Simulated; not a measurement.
# Sc2Co: magnetic states, part 2 of 2

The task, for Sc2Co: make a base run at the listed cell, then find which magnetic order is lowest, then follow the energy without spin against volume.

DFT PBE, scalar-relativistic, plane waves, PAW. Earlier steps stand in the parts before.

## 8. V/V0 = 1.12, start: no spin polarisation

Contents of input.yaml:

```yaml
crystal:
  lattice:
    - [-3.3112534888, 3.3112534888, 2.9171431864]
    - [3.3112534888, -3.3112534888, 2.9171431864]
    - [3.3112534888, 3.3112534888, -2.9171431864]
  atoms:
    - { symbol: Sc, position: [0.6744, 0.1744, 0.8488] }
    - { symbol: Sc, position: [0.1744, 0.3256, 0.5] }
    - { symbol: Sc, position: [0.3256, 0.8256, 0.1512] }
    - { symbol: Sc, position: [0.8256, 0.6744, 0.5] }
    - { symbol: Co, position: [0.25, 0.25, 0.0] }
    - { symbol: Co, position: [0.75, 0.75, 0.0] }
basis:
  ecutwfc: 420
kpoints:
  mp_grid: { grid: [8, 8, 8] }
hamiltonian:
  xc: pbe
scf:
  occupations: { method: gaussian, width: 0.1 }
  lower_state_search: "off"
output:
  forces: true
  stress: true
  eigenvalues: true
```

Run with:

```
$ dft run input.yaml --threads 1 --pin off --max-ram 2560MiB --backend cpu --events-out ev --progress --plain --runs-dir out
```

Standard output, shortened:

```text
Warning: RAYON_NUM_THREADS=1 ignored (pool sized by the plan → 1); use --threads N
[...]
Pseudopotentials: kind: paw
Pseudopotential: Sc, paw, valence charge 11, recommended cutoff 420 eV (normal), Sc.paw
Pseudopotential: Co, paw, valence charge 17, recommended cutoff 420 eV (normal), Co.paw
Functional definition: PBE
[...]
Crystal: 6 atoms, lattice volume = 127.939 Å³
Basis set: ecut = 420 eV, 2529 PW (Γ), exchange–correlation on 80×80×80 points (8 copies of the dense FFT grid, shifted against one another)
Bands: 47, of which v1, the nominal top of the filled ones, is band 39 counted from 1 (38 counted from 0)
Symmetry: 16 space group operations
Space group: I4/mcm (ITA 140), of the structure as read, at distance tolerance 5.0e-5 Å
k-points: 59 of 512
[...]
SCF iter   1: F=—  HF=-18796.528085 eV  |F-HF|=—  |Δ(HF+E_count)|=         —  Δρ=7.54e-3  dr2=7.39e-2  ethr=1.77e-3  ⟨swp⟩=6.2  Hψ=9747  notcnv=0
[...]
SCF iter   8: F=-18796.528758 eV  HF=-18796.528758 eV  |F-HF|=8.35e-8  |Δ(HF+E_count)|=   1.99e-9  Δρ=9.36e-6  dr2=8.98e-8  ethr=1.28e-10  ⟨swp⟩=8.6  Hψ=9478  notcnv=0
[...]
SCF converged after 8 iterations
Free energy (F): -18796.528758 eV
[...]
E sigma→0 (E₀):  -18796.510751 eV
Entropy (-TS):   -0.036014 eV (-6.002 meV/atom)
Fermi energy:    10.124029 eV
[...]
--- Forces (eV/Å), atoms counted from 1 ---
  atom   1  Sc     0.24112158     0.24112158     0.00000000
  atom   2  Sc    -0.24112158     0.24112158    -0.00000000
  atom   3  Sc    -0.24112158    -0.24112158     0.00000000
  atom   4  Sc     0.24112158    -0.24112158    -0.00000000
  atom   5  Co    -0.00000000    -0.00000000     0.00000000
  atom   6  Co    -0.00000000    -0.00000000     0.00000000
[...]
--- Stress (GPa, compression-positive) ---
       -9.752545       0.000000       0.000000
        0.000000      -9.752545       0.000000
        0.000000      -0.000000      -9.086558
  P = ⅓ Tr σ = -9.5305 GPa (-95.305 kbar)
--- Band table (eV; the first three rows and the last of 59) ---
[...]
```

Run time: 15 s. Hardware: 1 thread of Intel Xeon at 2.80GHz (Skylake/Cascade Lake), shared host; peak memory 0.62 GiB.

Read-out: -3132.7518 eV/atom at zero smearing, pressure -9.53 GPa, largest force 0.341 eV/Å and no gap on the mesh.

## 9. V/V0 = 1.2, start: no spin polarisation

input.yaml: that of step 8 with these lines changed.

```diff
@@ -2,5 +2,5 @@
   lattice:
-    - [-3.3112534888, 3.3112534888, 2.9171431864]
-    - [3.3112534888, -3.3112534888, 2.9171431864]
-    - [3.3112534888, 3.3112534888, -2.9171431864]
+    - [-3.3882868478, 3.3882868478, 2.9850079208]
+    - [3.3882868478, -3.3882868478, 2.9850079208]
+    - [3.3882868478, 3.3882868478, -2.9850079208]
   atoms:
```

Run with:

```
$ dft run input.yaml --threads 1 --pin off --max-ram 2560MiB --backend cpu --events-out ev --progress --plain --runs-dir out
```

Standard output, shortened:

```text
Warning: RAYON_NUM_THREADS=1 ignored (pool sized by the plan → 1); use --threads N
[...]
[... 4 set-up lines as earlier in the session ...]
[...]
Crystal: 6 atoms, lattice volume = 137.077 Å³
Basis set: ecut = 420 eV, 2693 PW (Γ), exchange–correlation on 80×80×80 points (8 copies of the dense FFT grid, shifted against one another)
Bands: 47, of which v1, the nominal top of the filled ones, is band 39 counted from 1 (38 counted from 0)
[... 1 set-up line as earlier in the session ...]
Space group: I4/mcm (ITA 140), of the structure as read, at distance tolerance 5.2e-5 Å
k-points: 59 of 512
[...]
SCF iter   1: F=—  HF=-18795.893509 eV  |F-HF|=—  |Δ(HF+E_count)|=         —  Δρ=7.54e-3  dr2=8.15e-2  ethr=1.77e-3  ⟨swp⟩=6.4  Hψ=9801  notcnv=0
[...]
SCF iter   9: F=-18795.894844 eV  HF=-18795.894844 eV  |F-HF|=3.63e-9  |Δ(HF+E_count)|=   5.54e-9  Δρ=1.88e-6  dr2=3.68e-9  ethr=1.28e-10  ⟨swp⟩=3.0  Hψ=7635  notcnv=0
[...]
SCF converged after 9 iterations
Free energy (F): -18795.894844 eV
[...]
E sigma→0 (E₀):  -18795.876292 eV
Entropy (-TS):   -0.037104 eV (-6.184 meV/atom)
Fermi energy:    9.275647 eV
[...]
--- Forces (eV/Å), atoms counted from 1 ---
  atom   1  Sc     0.28481347     0.28481347     0.00000000
  atom   2  Sc    -0.28481347     0.28481347    -0.00000000
  atom   3  Sc    -0.28481347    -0.28481347     0.00000000
  atom   4  Sc     0.28481347    -0.28481347    -0.00000000
  atom   5  Co     0.00000000     0.00000000     0.00000000
  atom   6  Co    -0.00000000     0.00000000     0.00000000
[...]
--- Stress (GPa, compression-positive) ---
      -12.705291      -0.000000       0.000000
       -0.000000     -12.705291       0.000000
        0.000000       0.000000     -12.066937
  P = ⅓ Tr σ = -12.4925 GPa (-124.925 kbar)
--- Band table (eV; the first three rows and the last of 59) ---
[...]
```

Run time: 18 s. Hardware: 1 thread of Intel Xeon at 2.80GHz (Skylake/Cascade Lake), shared host; peak memory 0.64 GiB.

Result: -3132.6460 eV/atom at zero smearing, pressure -12.49 GPa, largest force 0.403 eV/Å and no gap on the mesh.

## 10. V/V0 = 1.3, start: no spin polarisation

input.yaml: that of step 9 with these lines changed.

```diff
@@ -2,5 +2,5 @@
   lattice:
-    - [-3.3882868478, 3.3882868478, 2.9850079208]
-    - [3.3882868478, -3.3882868478, 2.9850079208]
-    - [3.3882868478, 3.3882868478, -2.9850079208]
+    - [-3.4799062076, 3.4799062076, 3.0657226085]
+    - [3.4799062076, -3.4799062076, 3.0657226085]
+    - [3.4799062076, 3.4799062076, -3.0657226085]
   atoms:
```

Run with:

```
$ dft run input.yaml --threads 1 --pin off --max-ram 2560MiB --backend cpu --events-out ev --progress --plain --runs-dir out
```

Standard output, shortened:

```text
Warning: RAYON_NUM_THREADS=1 ignored (pool sized by the plan → 1); use --threads N
[...]
[... 4 set-up lines as earlier in the session ...]
[...]
Crystal: 6 atoms, lattice volume = 148.501 Å³
Basis set: ecut = 420 eV, 2919 PW (Γ), exchange–correlation on 80×80×80 points (8 copies of the dense FFT grid, shifted against one another)
Bands: 47, of which v1, the nominal top of the filled ones, is band 39 counted from 1 (38 counted from 0)
[... 1 set-up line as earlier in the session ...]
Space group: I4/mcm (ITA 140), of the structure as read, at distance tolerance 5.3e-5 Å
k-points: 59 of 512
[...]
SCF iter   1: F=—  HF=-18794.911050 eV  |F-HF|=—  |Δ(HF+E_count)|=         —  Δρ=6.80e-3  dr2=6.67e-2  ethr=1.77e-3  ⟨swp⟩=6.7  Hψ=9933  notcnv=0
[...]
SCF iter   9: F=-18794.914881 eV  HF=-18794.914881 eV  |F-HF|=2.38e-8  |Δ(HF+E_count)|=   1.19e-8  Δρ=4.76e-6  dr2=2.44e-8  ethr=1.28e-10  ⟨swp⟩=2.4  Hψ=8092  notcnv=0
[...]
SCF converged after 9 iterations
Free energy (F): -18794.914881 eV
[...]
E sigma→0 (E₀):  -18794.895396 eV
Entropy (-TS):   -0.038970 eV (-6.495 meV/atom)
Fermi energy:    8.356635 eV
[...]
--- Forces (eV/Å), atoms counted from 1 ---
  atom   1  Sc     0.32234806     0.32234806     0.00000000
  atom   2  Sc    -0.32234806     0.32234806    -0.00000000
  atom   3  Sc    -0.32234806    -0.32234806    -0.00000000
  atom   4  Sc     0.32234806    -0.32234806    -0.00000000
  atom   5  Co     0.00000000    -0.00000000     0.00000000
  atom   6  Co     0.00000000    -0.00000000     0.00000000
[...]
--- Stress (GPa, compression-positive) ---
      -14.994500       0.000000       0.000000
        0.000000     -14.994500      -0.000000
        0.000000       0.000000     -14.352874
  P = ⅓ Tr σ = -14.7806 GPa (-147.806 kbar)
--- Band table (eV; the first three rows and the last of 59) ---
[...]
```

Wall time 21 s (1 thread of Intel Xeon at 2.80GHz (Skylake/Cascade Lake), shared host); peak memory 0.65 GiB.

Read-out: -3132.4826 eV/atom at zero smearing, pressure -14.78 GPa, largest force 0.456 eV/Å and no gap on the mesh.

## 11. What the volume changes

The cell is scaled evenly at fixed fractional positions; V0 is the volume of the base cell. Start: no spin polarisation.

| V/V0 | energy above the lowest (meV/atom) | pressure (GPa) |
| --- | --- | --- |
| 1.06 | 0.00 | -6.4 |
| 1.12 | 57.3 | -9.5 |
| 1.20 | 163 | -12.5 |
| 1.30 | 327 | -14.8 |

## 12. What came out

The summary covers parts 1 to 2.

| quantity | value |
| --- | --- |
| base run | pressure -2.1 GPa, largest force 0.20 eV/Å, no gap on the mesh |
| magnetic state | non-magnetic from all starts in the table |
| lowest point, start “no spin polarisation” | V/V0 = 1.06 |

No start in the table keeps a moment. For the start “no spin polarisation” the lowest point lies at V/V0 = 1.06, the smallest volume tried; all points are expanded cells, and the minimum lies below them. 
